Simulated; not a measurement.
The system is CoIr.

```
CELL_PARAMETERS angstrom
1.32421 0.76453 4.16478
-1.32421 0.76453 4.16478
0.00000 -1.52907 4.16478
ATOMIC_POSITIONS crystal
Ir 0.50000 0.50000 0.50000
Co 0.00000 0.00000 0.00000
```

The cell comes from a database or a generator and needn't be the stable form of this composition.

Alike in all runs: program unnamed; functional PBEsol; potentials or basis built-in PAW; cutoff 420 eV (not typed: the program's choice for these potentials); k mesh 10 × 10 × 10; occupations fermi-dirac, width 0.05 eV.

Only the start or the spin constraint differs. Which run ends lowest in energy?
A. collinear spin, ferromagnetic start of up to 1 μB; fixed moment 1.3
B. collinear spin, ferromagnetic start of up to 0.54 μB; fixed moment 0.7
C. collinear spin, ferromagnetic start of up to 2.46 μB; fixed moment 3.2
D. collinear spin, ferromagnetic start of up to 1.54 μB; fixed moment 2
E. collinear spin, ferromagnetic start of up to 2 μB; fixed moment 2.6
F. collinear spin, program default start; fixed moment 0

A.

| start | free energy over the lowest (meV/atom) | net moment (μB) | site or absolute moments (μB) | gap |
| --- | --- | --- | --- | --- |
| collinear spin, ferromagnetic start of up to 2 μB; fixed moment 2.6 | 55.0 | 2.60 | Ir +0.60; Co +1.99 | - |
| collinear spin, ferromagnetic start of up to 2.46 μB; fixed moment 3.2 | 201.9 | 3.20 | Ir +0.96; Co +2.18 | - |
| collinear spin, program default start; fixed moment 0 | 39.6 | 0.00 | - | - |
| collinear spin, ferromagnetic start of up to 1 μB; fixed moment 1.3 | 0.0 | 1.30 | Ir +0.11; Co +1.23 | - |
| collinear spin, ferromagnetic start of up to 4 μB; fixed moment 5.2 | 1746.4 | 5.20 | Ir +1.94; Co +2.81 | - |
| collinear spin, ferromagnetic start of up to 3 μB; fixed moment 3.9 | 524.2 | 3.90 | Ir +1.36; Co +2.37 | - |
| collinear spin, ferromagnetic start of up to 1.54 μB; fixed moment 2 | 7.9 | 2.00 | Ir +0.33; Co +1.70 | - |
| collinear spin, ferromagnetic start of up to 0.54 μB; fixed moment 0.7 | 15.2 | 0.70 | Ir -0.01; Co +0.75 | - |

All polarised runs hold their moment fixed, so the table maps the energy against it. A still lower state may exist.

Caveats: the total moment is fixed, so each spin has its own Fermi level.

Time and hardware: 8 timed runs behind this (PBEsol single point; inputs of 2 atoms) needed 3.5 to 13 s of wall time each (median 10 s), on 2 threads of AMD EPYC 7R43 (Zen 3). Launch command: `dft run input.yaml --threads 2 --pin off --max-ram 5632MiB --backend cpu --events-out ev --progress --plain --runs-dir out`. The hosts were shared, so the times are rough. The program was a development build.
